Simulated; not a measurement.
# BC5: one candidate of a structure search, part 3 of 4

The task: take a trial cell of BC5 to zero force and stress.

DFT PBE, scalar-relativistic, plane waves, PAW. Earlier steps stand in the parts before.

### 5 Another rough relaxation

The end of the coarse run is made exact in the group found at a tolerance of 0.06 Å and reduced to its primitive cell.

File input.yaml:

```yaml
crystal:
  lattice:
    - [0.0, 2.96754074, 2.96754074]
    - [2.96754074, 0.0, 2.96754074]
    - [2.96754074, 2.96754074, 0.0]
  atoms:
    - { symbol: B, position: [0.0, 0.0, 0.0] }
    - { symbol: C, position: [0.75, 0.75, 0.75] }
    - { symbol: C, position: [0.4064692356, 0.4064692356, 0.7805922933] }
    - { symbol: C, position: [0.4064692356, 0.7805922933, 0.4064692356] }
    - { symbol: C, position: [0.4064692356, 0.4064692356, 0.4064692356] }
    - { symbol: C, position: [0.7805922933, 0.4064692356, 0.4064692356] }
basis:
  ecutwfc: 420
kpoints:
  mp_grid: { grid: [6, 6, 6] }
hamiltonian:
  xc: pbe
scf:
  occupations: { method: gaussian, width: 0.1 }
  lower_state_search: "off"
output:
  forces: true
  stress: true
  eigenvalues: true
relax:
  adjacent_minimum: "off"
  f_tol: 0.04
  max_steps: 70
  cell: { stress_tol: 0.4 }
```

On the command line:

```console
$ dft run input.yaml --threads 1 --pin off --max-ram 2560MiB --backend cpu --events-out ev --progress --plain --runs-dir out
```

Log:

```text
Warning: RAYON_NUM_THREADS=1 ignored (pool sized by the plan → 1); use --threads N
Engine: dft, aarch64-unknown-linux-gnu
Pseudopotentials: kind: paw
Pseudopotential: B, paw, valence charge 3, recommended cutoff 420 eV (normal), B.paw
Pseudopotential: C, paw, valence charge 4, recommended cutoff 420 eV (normal), C.paw
Functional definition: PBE
  parameter kappa = 0.804
  parameter beta = 0.06672455060314922
  exchange = pbe_x(kappa = kappa, mu = beta*pi^2/3)
  correlation = pbe_c(beta = beta)
Crystal: 6 atoms, lattice volume = 52.266 Å³
Basis set: ecut = 420 eV, 965 PW (Γ), exchange–correlation on 60×60×60 points (8 copies of the dense FFT grid, shifted against one another)
Bands: 18, of which v1, the nominal top of the filled ones, is band 12 counted from 1 (11 counted from 0)
Symmetry: 24 space group operations
Space group: F-43m (ITA 216), of the structure as read, at distance tolerance 3.7e-5 Å
k-points: 16 of 216 (time reversal used)
Non-local potential: B, projectors of the file, l = 0: 2, l = 1: 2, l = 2: 1
Non-local potential: C, projectors of the file, l = 0: 2, l = 1: 2, l = 2: 1
PAW form: soft (Blöchl's): semilocal exchange-correlation on the pseudo side does not see the compensation charge
PAW one-centre angular grid: B, 110 points (default); XC on 64 Gauss nodes
PAW one-centre angular grid: C, 110 points (default); XC on 64 Gauss nodes
Initial density: superposition of atomic densities (neutral atoms: chi_scale 0, normalization atom), corrected by the library's trained network
Initial wavefunctions: pseudopotential atomic-orbital guess
Functional: x = pbe(κ = 0.804, μ = 0.2195149727645171), c = pbe(β = 0.06672455060314922)
SCF iter   1: F=—  HF=-1387.231491 eV  |F-HF|=—  |Δ(HF+E_count)|=         —  Δρ=2.34e-2  dr2=5.34e-1  ethr=1.77e-3  ⟨swp⟩=5.6  Hψ=1380  notcnv=0
preconditioner: auto → Kerker (q_TF=auto, 2.379 Å⁻¹)  [metal: Δε(μ)=0.043 eV  Ē_g=9.214 eV  σ=0.100 eV  W_gap=0.24  n_scr=14 (ndim 8)  ℏωp=24.6 eV  f_vac=0.000  D(μ)=3.82/eV (n_scr^D=50)]
SCF iter   2: F=—  HF=-1387.189779 eV  |F-HF|=—  |Δ(HF+E_count)|=   4.17e-2  Δρ=1.28e-2  dr2=1.59e-1  ethr=1.77e-3  ⟨swp⟩=1.0  Hψ=416  notcnv=0
SCF iter   3: F=—  HF=-1387.173161 eV  |F-HF|=—  |Δ(HF+E_count)|=   1.66e-2  Δρ=1.28e-3  dr2=8.53e-4  ethr=6.90e-4  ⟨swp⟩=2.0  Hψ=313  notcnv=0
SCF iter   4: F=—  HF=-1387.173094 eV  |F-HF|=—  |Δ(HF+E_count)|=   6.71e-5  Δρ=3.49e-4  dr2=6.80e-5  ethr=3.71e-6  ⟨swp⟩=2.3  Hψ=421  notcnv=0
SCF iter   5: F=—  HF=-1387.173101 eV  |F-HF|=—  |Δ(HF+E_count)|=   6.73e-6  Δρ=5.68e-5  dr2=2.45e-6  ethr=2.96e-7  ⟨swp⟩=2.6  Hψ=486  notcnv=0  defer=9
SCF iter   6: F=—  HF=-1387.173101 eV  |F-HF|=—  |Δ(HF+E_count)|=   1.61e-7  Δρ=3.04e-5  dr2=7.60e-7  ethr=1.07e-8  ⟨swp⟩=2.7  Hψ=440  notcnv=0  defer=9
SCF iter   7: F=-1387.173101 eV  HF=-1387.173101 eV  |F-HF|=1.14e-8  |Δ(HF+E_count)|=   8.16e-8  Δρ=5.17e-6  dr2=1.89e-8  ethr=4.35e-10  ⟨swp⟩=6.2  Hψ=1133  notcnv=0
SCF 1 converged in 7 iterations: F = -1387.173101 eV  dr2 = 1.89e-8
relax step   1: F+E_penalty+E_count = -1387.17310119 eV  Δ(F+E_penalty+E_count) = +0.000e0 eV  max|allowed force component| = 4.273e-2 eV/Å  Δτ_max = 0.0000 Å  P = -2.412 GPa  Ω = 52.266 Å³  (7 SCF iters, dr2 threshold 1.00e-7 eV, accepted)
Crystal: 6 atoms, lattice volume = 50.990 Å³
Initial density: handed on by an earlier stage of this run
Initial wavefunctions: those handed on with the density
iter 1 solved again at ethr=7.50e-6 eV; its pass at ethr=3.10e-3 eV (dr2=1.72e-3 eV) is discarded
SCF iter   1: F=—  HF=-1387.186374 eV  |F-HF|=—  |Δ(HF+E_count)|=         —  Δρ=1.34e-3  dr2=1.60e-3  ethr=7.50e-6  ⟨swp⟩=2.4  Hψ=1804  notcnv=0
preconditioner: auto → Kerker (q_TF=auto, 2.389 Å⁻¹)  [metal: Δε(μ)=0.018 eV  Ē_g=9.274 eV  σ=0.100 eV  W_gap=0.10  n_scr=14 (ndim 8)  ℏωp=24.9 eV  f_vac=0.000  D(μ)=4.51/eV (n_scr^D=58)]
SCF iter   2: F=—  HF=-1387.186197 eV  |F-HF|=—  |Δ(HF+E_count)|=   1.78e-4  Δρ=7.54e-4  dr2=5.20e-4  ethr=6.95e-6  ⟨swp⟩=1.0  Hψ=288  notcnv=0
SCF iter   3: F=—  HF=-1387.186110 eV  |F-HF|=—  |Δ(HF+E_count)|=   8.65e-5  Δρ=7.78e-5  dr2=4.24e-6  ethr=2.26e-6  ⟨swp⟩=2.0  Hψ=440  notcnv=0
iter 4 did not close the SCF: its close was put off for the readings that it lacked (scf_convergence_deferred on its scf_iter line)
SCF iter   4: F=-1387.186111 eV  HF=-1387.186111 eV  |F-HF|=4.21e-8  |Δ(HF+E_count)|=   3.30e-7  Δρ=1.82e-5  dr2=1.60e-7  ethr=1.84e-8  ⟨swp⟩=2.7  Hψ=467  notcnv=0
iter 5 did not close the SCF: its close was put off for the readings that it lacked (scf_convergence_deferred on its scf_iter line)
SCF iter   5: F=-1387.186111 eV  HF=-1387.186111 eV  |F-HF|=5.25e-10  |Δ(HF+E_count)|=   2.24e-8  Δρ=2.45e-6  dr2=3.29e-9  ethr=6.97e-10  ⟨swp⟩=1.1  Hψ=300  notcnv=0
SCF iter   6: F=-1387.186111 eV  HF=-1387.186111 eV  |F-HF|=1.09e-11  |Δ(HF+E_count)|=  4.61e-10  Δρ=5.76e-7  dr2=1.18e-10  ethr=1.43e-11  ⟨swp⟩=1.0  Hψ=812  notcnv=0
SCF 2 converged in 6 iterations: F = -1387.186111 eV  dr2 = 1.18e-10
relax step   2: F+E_penalty+E_count = -1387.18611057 eV  Δ(F+E_penalty+E_count) = -1.301e-2 eV  max|allowed force component| = 2.869e-2 eV/Å  Δτ_max = 0.0070 Å  P = -0.367 GPa  Ω = 50.990 Å³  energy of the carried Pulay correction = +3.479e-3 eV  (6 SCF iters, dr2 threshold 6.00e-7 eV, accepted)
Initial wavefunctions: pseudopotential atomic-orbital guess (no wavefunctions were taken with the density)
iter 1 solved again at ethr=7.80e-8 eV; its pass at ethr=3.10e-3 eV (dr2=1.79e-5 eV) is discarded
SCF iter   1: F=—  HF=-1387.183279 eV  |F-HF|=—  |Δ(HF+E_count)|=         —  Δρ=1.04e-4  dr2=9.14e-7  ethr=7.80e-8  ⟨swp⟩=3.2  Hψ=2100  notcnv=0
preconditioner: auto → Kerker (q_TF=auto, 2.389 Å⁻¹)  [metal: Δε(μ)=0.014 eV  Ē_g=9.266 eV  σ=0.100 eV  W_gap=0.08  n_scr=14 (ndim 8)  ℏωp=24.9 eV  f_vac=0.000  D(μ)=4.48/eV (n_scr^D=58)]
SCF iter   2: F=—  HF=-1387.183277 eV  |F-HF|=—  |Δ(HF+E_count)|=   1.09e-6  Δρ=5.55e-5  dr2=2.32e-7  ethr=3.97e-9  ⟨swp⟩=2.1  Hψ=408  notcnv=0
iter 3 did not close the SCF: its close was put off for the readings that it lacked (scf_convergence_deferred on its scf_iter line)
SCF iter   3: F=-1387.183278 eV  HF=-1387.183278 eV  |F-HF|=1.63e-9  |Δ(HF+E_count)|=   5.71e-7  Δρ=3.08e-6  dr2=1.10e-9  ethr=1.01e-9  ⟨swp⟩=2.0  Hψ=464  notcnv=0
iter 4 did not close the SCF: its close was put off for the readings that it lacked (scf_convergence_deferred on its scf_iter line)
SCF iter   4: F=-1387.183278 eV  HF=-1387.183278 eV  |F-HF|=5.46e-12  |Δ(HF+E_count)|=   1.87e-9  Δρ=4.12e-7  dr2=3.60e-11  ethr=4.78e-12  ⟨swp⟩=2.1  Hψ=474  notcnv=0
iter 5 did not close the SCF: its close was put off for the readings that it lacked (scf_convergence_deferred on its scf_iter line)
SCF iter   5: F=-1387.183278 eV  HF=-1387.183278 eV  |F-HF|=1.59e-12  |Δ(HF+E_count)|=  1.64e-11  Δρ=6.88e-8  dr2=2.38e-12  ethr=1.00e-12  ⟨swp⟩=1.0  Hψ=288  notcnv=0
SCF iter   6: F=-1387.183278 eV  HF=-1387.183278 eV  |F-HF|=0.00e0  |Δ(HF+E_count)|=  4.55e-13  Δρ=1.37e-8  dr2=1.12e-13  ethr=1.00e-12  ⟨swp⟩=1.1  Hψ=641  notcnv=0
SCF 3 converged in 6 iterations: F = -1387.183278 eV  dr2 = 1.12e-13
relax step   3: F+E_penalty+E_count = -1387.18327800 eV  Δ(F+E_penalty+E_count) = +2.833e-3 eV  max|allowed force component| = 2.928e-2 eV/Å  Δτ_max = 0.0000 Å  P = -0.466 GPa  Ω = 50.990 Å³  stress off target by 4.66e-1 GPa  SCF on the basis re-selected at this cell (its energy is not comparable with the rows above)  (6 SCF iters)
basis re-selected at this cell: Δ(F+E_penalty+E_count) = +2.833e-3 eV, ΔP = -0.099 GPa vs the last step (what re-selecting the basis moved, of the pressure what is left beyond the Pulay correction that the steps carried, after the strain that the cell walked since its last selection, with what the two solves' SCF thresholds leave and, on support functions, any second-order correction that the steps lacked; it is no measure of the basis error at this ecutwfc). This SCF's stress stands 4.66e-1 GPa from its target on what of the cell is left free (relax.cell.stress_tol is 4.00e-1 GPa) and its largest allowed force component is 2.93e-2 eV/Å (relax.f_tol is 4.00e-2 eV/Å): not within both, so this SCF does not close the relaxation
Crystal: 6 atoms, lattice volume = 50.812 Å³
iter 1 solved again at ethr=7.63e-7 eV; its pass at ethr=3.10e-3 eV (dr2=1.76e-4 eV) is discarded
SCF iter   1: F=—  HF=-1387.184002 eV  |F-HF|=—  |Δ(HF+E_count)|=         —  Δρ=4.03e-4  dr2=1.72e-4  ethr=7.63e-7  ⟨swp⟩=1.0  Hψ=1552  notcnv=0
preconditioner: auto → Kerker (q_TF=auto, 2.391 Å⁻¹)  [metal: Δε(μ)=0.017 eV  Ē_g=9.289 eV  σ=0.100 eV  W_gap=0.10  n_scr=14 (ndim 8)  ℏωp=25.0 eV  f_vac=0.000  D(μ)=4.48/eV (n_scr^D=58)]
SCF iter   2: F=—  HF=-1387.183983 eV  |F-HF|=—  |Δ(HF+E_count)|=   1.96e-5  Δρ=2.31e-4  dr2=5.82e-5  ethr=7.48e-7  ⟨swp⟩=1.0  Hψ=288  notcnv=0
iter 3 did not close the SCF: its close was put off for the readings that it lacked (scf_convergence_deferred on its scf_iter line)
SCF iter   3: F=-1387.183971 eV  HF=-1387.183971 eV  |F-HF|=3.39e-7  |Δ(HF+E_count)|=   1.13e-5  Δρ=2.57e-5  dr2=5.22e-7  ethr=2.53e-7  ⟨swp⟩=2.0  Hψ=431  notcnv=0
iter 4 did not close the SCF: its close was put off for the readings that it lacked (scf_convergence_deferred on its scf_iter line)
SCF iter   4: F=-1387.183971 eV  HF=-1387.183971 eV  |F-HF|=3.50e-9  |Δ(HF+E_count)|=   3.06e-9  Δρ=6.13e-6  dr2=1.34e-8  ethr=2.27e-9  ⟨swp⟩=2.8  Hψ=474  notcnv=0
iter 5 did not close the SCF: its close was put off for the readings that it lacked (scf_convergence_deferred on its scf_iter line)
SCF iter   5: F=-1387.183971 eV  HF=-1387.183971 eV  |F-HF|=9.75e-10  |Δ(HF+E_count)|=  4.46e-11  Δρ=1.44e-6  dr2=1.50e-9  ethr=5.82e-11  ⟨swp⟩=2.8  Hψ=507  notcnv=0
SCF iter   6: F=-1387.183971 eV  HF=-1387.183971 eV  |F-HF|=1.23e-11  |Δ(HF+E_count)|=  3.32e-10  Δρ=3.59e-7  dr2=7.45e-11  ethr=6.51e-12  ⟨swp⟩=1.0  Hψ=815  notcnv=0
SCF 4 converged in 6 iterations: F = -1387.183971 eV  dr2 = 7.45e-11
relax step   4: F+E_penalty+E_count = -1387.18397124 eV  Δ(F+E_penalty+E_count) = -6.932e-4 eV  max|allowed force component| = 1.730e-2 eV/Å  Δτ_max = 0.0006 Å  P = -0.095 GPa  Ω = 50.812 Å³  energy of the carried Pulay correction = +4.720e-4 eV  (6 SCF iters, dr2 threshold 5.43e-7 eV, accepted)
iter 1 solved again at ethr=7.62e-8 eV; its pass at ethr=3.10e-3 eV (dr2=1.75e-5 eV) is discarded
SCF iter   1: F=—  HF=-1387.183107 eV  |F-HF|=—  |Δ(HF+E_count)|=         —  Δρ=3.13e-5  dr2=8.31e-8  ethr=7.62e-8  ⟨swp⟩=3.3  Hψ=2133  notcnv=0
preconditioner: auto → Kerker (q_TF=auto, 2.391 Å⁻¹)  [metal: Δε(μ)=0.015 eV  Ē_g=9.287 eV  σ=0.100 eV  W_gap=0.09  n_scr=14 (ndim 8)  ℏωp=25.0 eV  f_vac=0.000  D(μ)=4.46/eV (n_scr^D=58)]
SCF iter   2: F=—  HF=-1387.183108 eV  |F-HF|=—  |Δ(HF+E_count)|=   1.03e-6  Δρ=1.69e-5  dr2=2.27e-8  ethr=3.61e-10  ⟨swp⟩=2.4  Hψ=461  notcnv=0
iter 3 did not close the SCF: its close was put off for the readings that it lacked (scf_convergence_deferred on its scf_iter line)
SCF iter   3: F=-1387.183108 eV  HF=-1387.183108 eV  |F-HF|=3.84e-11  |Δ(HF+E_count)|=   5.00e-8  Δρ=7.27e-7  dr2=1.16e-10  ethr=9.85e-11  ⟨swp⟩=2.1  Hψ=467  notcnv=0
iter 4 did not close the SCF: its close was put off for the readings that it lacked (scf_convergence_deferred on its scf_iter line)
SCF iter   4: F=-1387.183108 eV  HF=-1387.183108 eV  |F-HF|=4.55e-12  |Δ(HF+E_count)|=  8.71e-11  Δρ=1.62e-7  dr2=1.01e-11  ethr=1.00e-12  ⟨swp⟩=2.4  Hψ=471  notcnv=0
iter 5 did not close the SCF: its close was put off for the readings that it lacked (scf_convergence_deferred on its scf_iter line)
SCF iter   5: F=-1387.183108 eV  HF=-1387.183108 eV  |F-HF|=0.00e0  |Δ(HF+E_count)|=    0.00e0  Δρ=2.76e-8  dr2=3.73e-13  ethr=1.00e-12  ⟨swp⟩=1.0  Hψ=288  notcnv=0
iter 6 did not close the SCF: its close was put off for the readings that it lacked (scf_convergence_deferred on its scf_iter line)
SCF iter   6: F=-1387.183108 eV  HF=-1387.183108 eV  |F-HF|=2.27e-13  |Δ(HF+E_count)|=  2.27e-13  Δρ=7.86e-9  dr2=4.20e-14  ethr=1.00e-12  ⟨swp⟩=1.0  Hψ=288  notcnv=0
SCF iter   7: F=-1387.183108 eV  HF=-1387.183108 eV  |F-HF|=2.27e-13  |Δ(HF+E_count)|=  2.27e-13  Δρ=1.91e-9  dr2=2.21e-15  ethr=1.00e-12  ⟨swp⟩=1.0  Hψ=640  notcnv=0
SCF 5 converged in 7 iterations: F = -1387.183108 eV  dr2 = 2.21e-15
relax step   5: F+E_penalty+E_count = -1387.18310803 eV  Δ(F+E_penalty+E_count) = +8.632e-4 eV  max|allowed force component| = 1.741e-2 eV/Å  Δτ_max = 0.0000 Å  P = -0.102 GPa  Ω = 50.812 Å³  stress off target by 1.02e-1 GPa  SCF on the basis re-selected at this cell (its energy is not comparable with the rows above)  (7 SCF iters)
basis re-selected at this cell: Δ(F+E_penalty+E_count) = +8.632e-4 eV, ΔP = -0.007 GPa vs the last step (what re-selecting the basis moved, of the pressure what is left beyond the Pulay correction that the steps carried, after the strain that the cell walked since its last selection, with what the two solves' SCF thresholds leave and, on support functions, any second-order correction that the steps lacked; it is no measure of the basis error at this ecutwfc). This SCF's stress stands 1.02e-1 GPa from its target on what of the cell is left free (relax.cell.stress_tol is 4.00e-1 GPa) and its largest allowed force component is 1.74e-2 eV/Å (relax.f_tol is 4.00e-2 eV/Å): within both
SCF converged after 7 iterations
Free energy (F): -1387.183108 eV
Harris-Foulkes:  -1387.183108 eV  (|F-HF|=2.27e-13)
Internal energy: -1387.160783 eV  (E = F + TS)
E sigma→0 (E₀):  -1387.171946 eV
Entropy (-TS):   -0.022325 eV (-3.721 meV/atom)
Fermi energy:    7.558049 eV
--- Per-component energies (eV) ---
  E_band       = 18.256795
  E_kinetic    = 444.918115
  E_local      = -478.296356  (includes V_loc(G=0)·N_el)
  E_nonlocal   = 156.200786
  E_hartree    = 121.383027
  E_xc         = -260.647203
  E_vxc        = -320.364841  (∫ρ·V_xc dr)
  E_paw        = -567.491814  (= ΣΔE_a)
  E_vpaw       = -26.966983  (= ΣTr[D̂ρ^β])
  E_aug_tail   = 0.000020  (compensation charges beyond the density's cutoff)
  E_ewald      = -803.227357
  E_smearing   = -0.022325  (= −TS)
  E_closure    = 0.000000  (closes the sum)
  Σ components = -1387.183108   (vs F -1387.183108, Δ=0.00e0)
--- Forces (eV/Å), atoms counted from 1 ---
  atom   1  B     -0.00000000     0.00000000    -0.00000000
  atom   2  C      0.00000000     0.00000000     0.00000000
  atom   3  C     -0.01740934    -0.01740934     0.01740934
  atom   4  C     -0.01740934     0.01740934    -0.01740934
  atom   5  C      0.01740934     0.01740934     0.01740934
  atom   6  C      0.01740934    -0.01740934    -0.01740934
  max |Σ_I F_I| component: 7.11e-16 eV/Å
--- Stress (GPa, compression-positive) ---
       -0.101829       0.000000       0.000000
        0.000000      -0.101829       0.000000
        0.000000       0.000000      -0.101829
  P = ⅓ Tr σ = -0.1018 GPa (-1.018 kbar)
--- Band table (eV; the first three rows and the last of 16) ---
  k-point 0: bands = ["-13.0220", "-3.5440", "-1.0985", "-1.0985", "-1.0985", "2.0249", "3.8499", "3.8499", "3.8499", "5.4245", "5.4245", "6.9843", "7.4669", "7.4669", "7.4669", "11.7361", "11.7361", "11.7361"]
  k-point 1: bands = ["-12.9404", "-4.0481", "-1.1914", "-1.1914", "-0.8964", "1.6015", "3.9823", "3.9823", "4.8891", "5.0092", "5.0092", "6.1608", "8.4015", "8.4015", "8.6618", "11.3111", "11.6449", "11.6449"]
  k-point 2: bands = ["-12.7660", "-4.8078", "-1.3474", "-1.3474", "-1.2327", "2.4245", "3.4155", "3.4155", "4.6819", "5.9526", "5.9526", "6.9711", "8.6983", "9.0159", "9.0159", "11.6930", "11.6930", "11.8426"]
  k-point 15: bands = ["-12.5604", "-4.7830", "-2.9997", "-2.7441", "0.9433", "1.0211", "3.4752", "3.6941", "6.1726", "7.3274", "7.5209", "7.7088", "8.6742", "8.8704", "9.5628", "10.5564", "11.8472", "11.9670"]
--- Relaxed structure (3 steps of the walk, 3 accepted, 2 SCFs on fresh bases) ---
  F+E_penalty+E_count = -1387.18310803 eV   max|allowed force component| = 1.741e-2 eV/Å   (the final SCF, on the basis selected at the relaxed cell)
  cell:  # Å, volume = 50.8116 Å³
    - [2.2164868343095814e-33, 2.9397536204522945, 2.9397536204522945]
    - [2.9397536204522945, 2.2419636944740594e-33, 2.9397536204522945]
    - [2.9397536204522945, 2.9397536204522945, 3.3119918213821327e-34]
  atoms:
    - { symbol: B, position: [-2.1312302768357402e-20, -2.1312302768360947e-20, 6.698152298627011e-20] }
    - { symbol: C, position: [0.75, 0.75, 0.75] }
    - { symbol: C, position: [0.4057284330600829, 0.4057284330600829, 0.7828147008197514] }
    - { symbol: C, position: [0.4057284330600829, 0.7828147008197514, 0.4057284330600829] }
    - { symbol: C, position: [0.4057284330600829, 0.4057284330600829, 0.4057284330600829] }
    - { symbol: C, position: [0.7828147008197514, 0.4057284330600829, 0.4057284330600829] }
```

Wall time 6.8 s (1 thread of Arm Neoverse V2, shared host); peak memory 0.3 GiB.

Relaxation path:

```
step  energy from step 1 (eV/cell)  largest force component (eV/Å)  pressure (GPa)  volume (Å³)
   1                        0.0000                          0.0427           -2.41        52.27
   2                       -0.0130                          0.0287           -0.37        50.99
   3                       -0.0102                          0.0293           -0.47        50.99
   4                       -0.0109                          0.0173           -0.09        50.81
   5                       -0.0100                          0.0174           -0.10        50.81
```

Step 1 is the start. Steps 3, 5 each repeat the geometry before them on a plane-wave basis chosen anew, so the energy can jump there without any move.

Lengths and angles in the start's conventional setting:

|  | before | after | change |
| --- | --- | --- | --- |
| a (Å) | 5.935 | 5.880 | -0.9 % |
| b (Å) | 5.935 | 5.880 | -0.9 % |
| c (Å) | 5.935 | 5.880 | -0.9 % |
| volume (Å³/atom) | 8.71 | 8.47 | -2.8 % |
| shortest distance (Å) | 1.570 | 1.568 | -0.2 % |
| space group (0.01 Å) | F-43m | F-43m | same |

The run keeps the 24 symmetry operations of the start, so it could not have lowered the symmetry.

### 6 Spin check on a coarse mesh

File input.yaml:

```yaml
crystal:
  lattice:
    - [0.0, 2.9397536205, 2.9397536205]
    - [2.9397536205, 0.0, 2.9397536205]
    - [2.9397536205, 2.9397536205, 0.0]
  atoms:
    - { symbol: B, position: [0.0, 0.0, 0.0] }
    - { symbol: C, position: [0.25, 0.25, 0.25], spin: 1.0 }
    - { symbol: C, position: [0.5942715669, 0.5942715669, 0.5942715669], spin: 1.0 }
    - { symbol: C, position: [0.2171852992, 0.5942715669, 0.5942715669], spin: 1.0 }
    - { symbol: C, position: [0.5942715669, 0.2171852992, 0.5942715669], spin: 1.0 }
    - { symbol: C, position: [0.5942715669, 0.5942715669, 0.2171852992], spin: 1.0 }
basis:
  ecutwfc: 420
kpoints:
  mp_grid: { grid: [6, 6, 6] }
hamiltonian:
  xc: pbe
scf:
  occupations: { method: gaussian, width: 0.1 }
  lower_state_search: "off"
output:
  forces: true
  stress: true
  eigenvalues: true
  populations: true
magnetization:
  spin_polarized: true
```

On the command line:

```console
$ dft run input.yaml --threads 1 --pin off --max-ram 2560MiB --backend cpu --events-out ev --progress --plain --runs-dir out
```

Log, cut to the lines that bear on the results:

```text
[...]
SCF converged after 19 iterations
Magnetization: 0.0000 μB (11.5000 up, 11.5000 down)
Absolute magnetization: 0.0000 μB (∫|ρ↑−ρ↓|, with the PAW one-centre terms)
Spin contamination: 0.0000 ħ² per cell (⟨S²⟩ above its minimum at these occupations)
[...]
--- Löwdin populations: 6 sites ---
  site symbol       q [e]    m [muB]
     0      B      2.8477     0.0000
     1      C      3.9459    -0.0000
     2      C      4.0033     0.0000
     3      C      4.0033     0.0000
     4      C      4.0033     0.0000
     5      C      4.0033     0.0000
  spilling = 0.008407 (of n_electrons = 23.000000)
```

It took 6 s on 1 thread of Arm Neoverse V2, shared host; peak memory 0.3 GiB.

Site by site:

| atom | Löwdin electrons |
| --- | --- |
| B1 | 2.85 |
| C2 | 3.95 |
| C3 | 4.00 |
| C4 | 4.00 |
| C5 | 4.00 |
| C6 | 4.00 |

The Löwdin counts miss 0.19 of the 23 electrons, which the atomic orbitals do not span, so they are no charges.

The same cell is solved with trial moments on C. The largest site moment that stays is 0.00 μB and the cell's total 0.00 μB. The workflow keeps spin only above 0.25 μB on a site, so the next run goes without spin.

(Part 3 of 4 ends here.)
